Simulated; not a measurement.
# Monolayer PbIF: what a tunnelling microscope would see, part 2 of 3

Aim: relax monolayer PbIF, then simulate its STM images at several biases.

DFT PBE+D3(BJ), scalar-relativistic, plane waves, PAW. Earlier steps stand in the parts before.

## 4. Relaxing the atoms

Input file input.yaml:

```yaml
crystal:
  lattice:
    - [4.1787404535, 0.0, 0.0]
    - [0.0, 4.1787404535, 0.0]
    - [0.0, 0.0, 23.2353341278]
  atoms:
    - { symbol: I, position: [0.5, 0.0, 0.3658221549] }
    - { symbol: Pb, position: [0.0, 0.5, 0.4359434044] }
    - { symbol: F, position: [0.0, 0.0, 0.4999999936] }
    - { symbol: F, position: [0.5, 0.5, 0.4999999936] }
    - { symbol: Pb, position: [0.5, 0.0, 0.5640566187] }
    - { symbol: I, position: [0.0, 0.5, 0.6341778451] }
basis:
  ecutwfc: 600.0
  fft_grid_basis: typed
kpoints:
  mp_grid: { grid: [6, 6, 1] }
hamiltonian:
  xc: pbe
  dispersion: d3bj
  pseudopotentials: { kind: paw }
scf:
  occupations: { method: gaussian, width: 0.05 }
output:
  forces: true
  eigenvalues: true
efield:
  axis: 3
  dipole_correction: true
  ramp_width: 0.04
relax:
  adjacent_minimum: "off"
  f_tol: 0.04
  max_steps: 40
```

The run is started by

```
$ dft run input.yaml --threads 1 --pin off --max-ram 2211MiB --backend cpu --events-out ev --progress --plain --runs-dir out
```

Log:

```text
Warning: RAYON_NUM_THREADS=1 ignored (pool sized by the plan → 1); use --threads N
Engine: dft, aarch64-unknown-linux-gnu
Pseudopotentials: kind: paw
Pseudopotential: I, paw, valence charge 17, recommended cutoff 420 eV (normal), I.paw
Pseudopotential: Pb, paw, valence charge 14, recommended cutoff 420 eV (normal), Pb.paw
Pseudopotential: F, paw, valence charge 7, recommended cutoff 420 eV (normal), F.paw
Functional definition: PBE
  parameter kappa = 0.804
  parameter beta = 0.06672455060314922
  exchange = pbe_x(kappa = kappa, mu = beta*pi^2/3)
  correlation = pbe_c(beta = beta)
Crystal: 6 atoms, lattice volume = 405.732 Å³
Basis set: ecut = 600 eV, 13577 PW (Γ), exchange–correlation on 72×72×384 points (8 copies of the dense FFT grid, shifted against one another)
Bands: 46, of which v1, the nominal top of the filled ones, is band 38 counted from 1 (37 counted from 0)
Symmetry: 8 space group operations
k-points: 10 of 36
Non-local potential: I, projectors of the file, l = 0: 2, l = 1: 2, l = 2: 2, l = 3: 2
Non-local potential: Pb, projectors of the file, l = 0: 2, l = 1: 2, l = 2: 2, l = 3: 2
Non-local potential: F, projectors of the file, l = 0: 2, l = 1: 2, l = 2: 1
PAW form: soft (Blöchl's): semilocal exchange-correlation on the pseudo side does not see the compensation charge
PAW one-centre angular grid: I, 590 points (default); XC on 64 Gauss nodes
PAW one-centre angular grid: Pb, 590 points (default); XC on 64 Gauss nodes
PAW one-centre angular grid: F, 110 points (default); XC on 64 Gauss nodes
Initial density: superposition of atomic densities (neutral atoms: chi_scale 0, normalization atom), corrected by the library's trained network
Initial wavefunctions: pseudopotential atomic-orbital guess
Functional: x = pbe(κ = 0.804, μ = 0.2195149727645171), c = pbe(β = 0.06672455060314922)
SCF iter   1: F=—  HF=-40460.032737 eV  |F-HF|=—  |Δ(HF+E_count)|=         —  Δρ=1.28e-3  dr2=3.06e-2  ethr=1.77e-3  p=0.000 e·Å  D=1.67e-7 V/Å  ΔV_dip=-0.00 eV  dr2_dipole=4.57e-8  V_vac-E_F(+/−)=5.50/5.50 eV  ⟨swp⟩=11.5  Hψ=2413  notcnv=0  defer=1
efield: sawtooth ramp at fractional position 0.9800 (placed from the atoms, in the widest stretch of the axis that holds none; the zero of the levels goes with the place), width 0.0400; the density the first Hamiltonian is built on has a dipole p = 0.000 e·Å; the dipole correction subtracts the counter field D = 1.67e-7 V/Å, which shifts the + side's vacuum level by -0.00 eV against the − side's; the planar-averaged density in the ramp window peaks in size at 1.1e-5 e/Å³
preconditioner: auto → Resta (q_TF=auto, 2.064 Å⁻¹)  ε∞=1.9  [insulator: Δε(μ)=2.262 eV  Ē_g=13.685 eV  σ=0.050 eV  W_gap=1.00  n_scr=58 (ndim 8)  ℏωp=13.3 eV  f_vac=0.596  D(μ)=0.00/eV (n_scr^D=0)  ε∞_Penn≈1.9  vacuum switching on, ρ_ref=1.4e-2 e/Å³]
SCF iter   2: F=—  HF=-40460.031248 eV  |F-HF|=—  |Δ(HF+E_count)|=   1.49e-3  Δρ=1.13e-3  dr2=8.28e-3  ethr=4.03e-5  p=-0.000 e·Å  D=-5.29e-5 V/Å  ΔV_dip=0.00 eV  dr2_dipole=9.13e-8  V_vac-E_F(+/−)=5.36/5.35 eV  ⟨swp⟩=3.0  Hψ=766  notcnv=0  defer=22
SCF iter   3: F=—  HF=-40460.030402 eV  |F-HF|=—  |Δ(HF+E_count)|=   8.47e-4  Δρ=3.85e-4  dr2=5.03e-4  ethr=1.09e-5  p=-0.000 e·Å  D=-4.86e-6 V/Å  ΔV_dip=0.00 eV  dr2_dipole=3.10e-10  V_vac-E_F(+/−)=5.38/5.38 eV  ⟨swp⟩=2.0  Hψ=607  notcnv=0  defer=22
SCF iter   4: F=—  HF=-40460.030995 eV  |F-HF|=—  |Δ(HF+E_count)|=   5.94e-4  Δρ=1.79e-4  dr2=9.29e-5  ethr=6.61e-7  p=0.000 e·Å  D=3.91e-6 V/Å  ΔV_dip=-0.00 eV  dr2_dipole=7.90e-10  V_vac-E_F(+/−)=5.35/5.35 eV  ⟨swp⟩=2.2  Hψ=632  notcnv=0  defer=22
SCF iter   5: F=—  HF=-40460.031121 eV  |F-HF|=—  |Δ(HF+E_count)|=   1.25e-4  Δρ=4.40e-5  dr2=8.25e-6  ethr=5.26e-8  p=-0.000 e·Å  D=-5.06e-6 V/Å  ΔV_dip=0.00 eV  dr2_dipole=1.10e-9  V_vac-E_F(+/−)=5.34/5.34 eV  ⟨swp⟩=12.7  Hψ=2503  notcnv=0
SCF iter   6: F=-40460.031128 eV  HF=-40460.031129 eV  |F-HF|=1.06e-6  |Δ(HF+E_count)|=   7.86e-6  Δρ=1.68e-5  dr2=1.80e-6  ethr=1.09e-8  p=0.000 e·Å  D=1.67e-5 V/Å  ΔV_dip=-0.00 eV  dr2_dipole=1.07e-8  V_vac-E_F(+/−)=5.34/5.34 eV  ⟨swp⟩=9.4  Hψ=1949  notcnv=0
SCF 1 converged in 6 iterations: F = -40460.031128 eV  dr2 = 1.80e-6
relax step   1: F+E_penalty+E_count = -40460.03112765 eV  Δ(F+E_penalty+E_count) = +0.000e0 eV  max|allowed force component| = 1.334e-2 eV/Å  Δτ_max = 0.0000 Å  (6 SCF iters, dr2 threshold 4.00e-5 eV, accepted)
Initial density: handed on by an earlier stage of this run
Initial wavefunctions: those handed on with the density
iter 1 solved again at ethr=2.38e-9 eV; its pass at ethr=3.10e-3 eV (dr2=1.81e-6 eV) is discarded
SCF iter   1: F=—  HF=-40460.031086 eV  |F-HF|=—  |Δ(HF+E_count)|=         —  Δρ=1.68e-5  dr2=1.81e-6  ethr=2.38e-9  p=0.000 e·Å  D=1.67e-5 V/Å  ΔV_dip=-0.00 eV  dr2_dipole=1.07e-8  V_vac-E_F(+/−)=5.34/5.34 eV  ⟨swp⟩=1.0  Hψ=1160  notcnv=0
efield: sawtooth ramp at fractional position 0.9800 (handed on by an earlier solve), width 0.0400; the density the first Hamiltonian is built on has a dipole p = 0.000 e·Å; the dipole correction subtracts the counter field D = 1.67e-5 V/Å, which shifts the + side's vacuum level by -0.00 eV against the − side's; the planar-averaged density in the ramp window peaks in size at 1.3e-6 e/Å³
preconditioner: auto → Resta (q_TF=auto, 2.064 Å⁻¹)  ε∞=1.9  [insulator: Δε(μ)=2.362 eV  Ē_g=13.645 eV  σ=0.050 eV  W_gap=1.00  n_scr=58 (ndim 8)  ℏωp=13.3 eV  f_vac=0.596  D(μ)=0.00/eV (n_scr^D=0)  ε∞_Penn≈1.9  vacuum switching on, ρ_ref=1.4e-2 e/Å³]
SCF iter   2: F=—  HF=-40460.031128 eV  |F-HF|=—  |Δ(HF+E_count)|=   4.21e-5  Δρ=6.21e-6  dr2=1.39e-7  ethr=2.38e-9  p=-0.000 e·Å  D=-9.63e-6 V/Å  ΔV_dip=0.00 eV  dr2_dipole=3.77e-9  V_vac-E_F(+/−)=5.34/5.34 eV  ⟨swp⟩=2.0  Hψ=778  notcnv=0
SCF iter   3: F=-40460.031129 eV  HF=-40460.031129 eV  |F-HF|=5.53e-8  |Δ(HF+E_count)|=   9.59e-8  Δρ=2.96e-6  dr2=3.29e-8  ethr=1.32e-10  p=0.000 e·Å  D=5.38e-6 V/Å  ΔV_dip=-0.00 eV  dr2_dipole=1.03e-9  V_vac-E_F(+/−)=5.34/5.34 eV  ⟨swp⟩=9.9  Hψ=1793  notcnv=0
SCF 2 converged in 3 iterations: F = -40460.031129 eV  dr2 = 3.29e-8
relax step   2: F+E_penalty+E_count = -40460.03112864 eV  Δ(F+E_penalty+E_count) = -9.903e-7 eV  max|allowed force component| = 1.316e-2 eV/Å  Δτ_max = 0.0000 Å  (3 SCF iters, accepted)
SCF converged after 3 iterations
Free energy (F): -40460.031129 eV
Harris-Foulkes:  -40460.031129 eV  (|F-HF|=5.53e-8)
Internal energy: -40460.031129 eV  (E = F + TS)
E sigma→0 (E₀):  -40460.031129 eV
Fermi energy:    -0.223885 eV
Dipole field:    D = -0.000025 V/Å  (p = -0.000056 e·Å, saw-weighted, corrected)
Work function:   Φ+ = 5.3426 eV   Φ− = 5.3421 eV
Levels:          The Fermi level and band energies are counted from a zero that moves with the ramp; work functions are not
--- Per-component energies (eV) ---
  E_band       = -1506.769300
  E_kinetic    = 1360.917978
  E_local      = -56643.298006  (includes V_loc(G=0)·N_el)
  E_nonlocal   = 665.505543
  E_hartree    = 27729.469195
  E_xc         = -858.234483
  E_vxc        = -727.084426  (∫ρ·V_xc dr)
  E_paw        = -30837.116173  (= ΣΔE_a)
  E_vpaw       = -1621.752760  (= ΣTr[D̂ρ^β])
  E_aug_tail   = 0.000803  (compensation charges beyond the density's cutoff)
  E_efield     = 0.000000  (sawtooth field / dipole correction)
  E_vefield    = 0.000000  (∫n·V_field dr)
  E_ewald      = 18123.912174
  E_disp       = -1.188160  (pairwise vdW)
  E_smearing   = -0.000000  (= −TS)
  E_closure    = 0.000000  (closes the sum)
  Σ components = -40460.031129   (vs F -40460.031129, Δ=0.00e0)
--- Forces (eV/Å), atoms counted from 1 ---
  atom   1  I     -0.00000000     0.00000000    -0.00396889
  atom   2  Pb     0.00000000    -0.00000000     0.01305901
  atom   3  F      0.00000000     0.00000000     0.00003170
  atom   4  F     -0.00000000    -0.00000000     0.00003170
  atom   5  Pb    -0.00000000     0.00000000    -0.01316154
  atom   6  I      0.00000000     0.00000000     0.00399845
  max |Σ_I F_I| component: 9.58e-6 eV/Å
--- Band table (eV; the first three rows and the last of 10) ---
  k-point 0: bands = ["-44.7704", "-44.7703", "-44.7693", "-44.7692", "-44.7449", "-44.7449", "-44.7448", "-44.7448", "-44.7364", "-44.7363", "-23.7678", "-23.3985", "-17.3191", "-17.3144", "-17.3135", "-17.3135", "-17.3006", "-17.2707", "-17.2707", "-17.2563", "-17.2447", "-17.1963", "-12.8277", "-12.7909", "-8.5987", "-7.6727", "-5.8896", "-5.8896", "-4.8683", "-4.5660", "-4.5660", "-3.9370", "-2.0240", "-1.9690", "-1.9690", "-1.8887", "-1.8453", "-1.8453", "0.9566", "2.2798", "3.8806", "3.8806", "4.3728", "4.3728", "4.5655", "4.6775"]
  k-point 1: bands = ["-44.7704", "-44.7703", "-44.7692", "-44.7691", "-44.7449", "-44.7449", "-44.7448", "-44.7448", "-44.7363", "-44.7362", "-23.7419", "-23.4221", "-17.3207", "-17.3109", "-17.3081", "-17.3065", "-17.2946", "-17.2771", "-17.2647", "-17.2555", "-17.2488", "-17.1889", "-12.7249", "-12.6947", "-8.6723", "-7.8914", "-5.8758", "-5.7993", "-4.9806", "-4.6546", "-4.5529", "-4.1071", "-2.6371", "-2.4058", "-1.8470", "-1.7472", "-1.6643", "-1.6174", "1.6007", "2.4910", "3.1706", "3.7236", "3.8848", "4.1427", "4.9239", "4.9318"]
  k-point 2: bands = ["-44.7705", "-44.7704", "-44.7689", "-44.7688", "-44.7450", "-44.7449", "-44.7449", "-44.7448", "-44.7362", "-44.7361", "-23.6720", "-23.4874", "-17.3207", "-17.3093", "-17.3049", "-17.2886", "-17.2868", "-17.2697", "-17.2566", "-17.2560", "-17.2472", "-17.1867", "-12.4950", "-12.4812", "-8.8192", "-8.3914", "-5.7719", "-5.5549", "-5.2264", "-4.8958", "-4.7152", "-4.5442", "-2.8124", "-2.5316", "-1.7948", "-1.7823", "-1.5722", "-1.5252", "2.3834", "2.5594", "2.7391", "3.3382", "3.5700", "3.9148", "5.4325", "5.4656"]
  k-point 9: bands = ["-44.7707", "-44.7706", "-44.7682", "-44.7681", "-44.7450", "-44.7450", "-44.7449", "-44.7449", "-44.7360", "-44.7359", "-23.5689", "-23.5689", "-17.3074", "-17.3074", "-17.2793", "-17.2793", "-17.2744", "-17.2744", "-17.2341", "-17.2340", "-17.2083", "-17.2083", "-12.0982", "-12.0980", "-8.7463", "-8.7463", "-5.7955", "-5.7955", "-4.7523", "-4.7522", "-4.3446", "-4.3446", "-3.7178", "-3.7178", "-3.2283", "-3.2283", "-1.9165", "-1.9164", "2.0101", "2.0101", "2.6415", "2.6415", "3.3587", "3.3587", "6.9698", "6.9698"]
--- Relaxed structure (2 steps of the walk, 2 accepted, 0 SCFs on fresh bases) ---
  F+E_penalty+E_count = -40460.03112864 eV   max|allowed force component| = 1.316e-2 eV/Å
  atoms:
    - { symbol: I, position: [0.5, 0.0, 0.36582215490000003] }
    - { symbol: Pb, position: [0.0, 0.5, 0.4359434044] }
    - { symbol: F, position: [0.0, 0.0, 0.49999999360000014] }
    - { symbol: F, position: [0.5, 0.5, 0.49999999360000014] }
    - { symbol: Pb, position: [0.5, 0.0, 0.5640566187000001] }
    - { symbol: I, position: [0.0, 0.5, 0.6341778451000001] }
```

Run time: 98 s. Hardware: 1 thread of Arm Neoverse N1, shared host; peak memory 0.77 GiB.

The steps of the relaxation:

| step | energy from step 1 (eV/cell) | largest force component (eV/Å) |
| --- | --- | --- |
| 1 | 0.0000 | 0.0133 |
| 2 | 0.0000 | 0.0132 |

Step 1 is the start.

Read from this run: gap on the mesh 2.36 eV.

(Continued in part 3 of 3.)
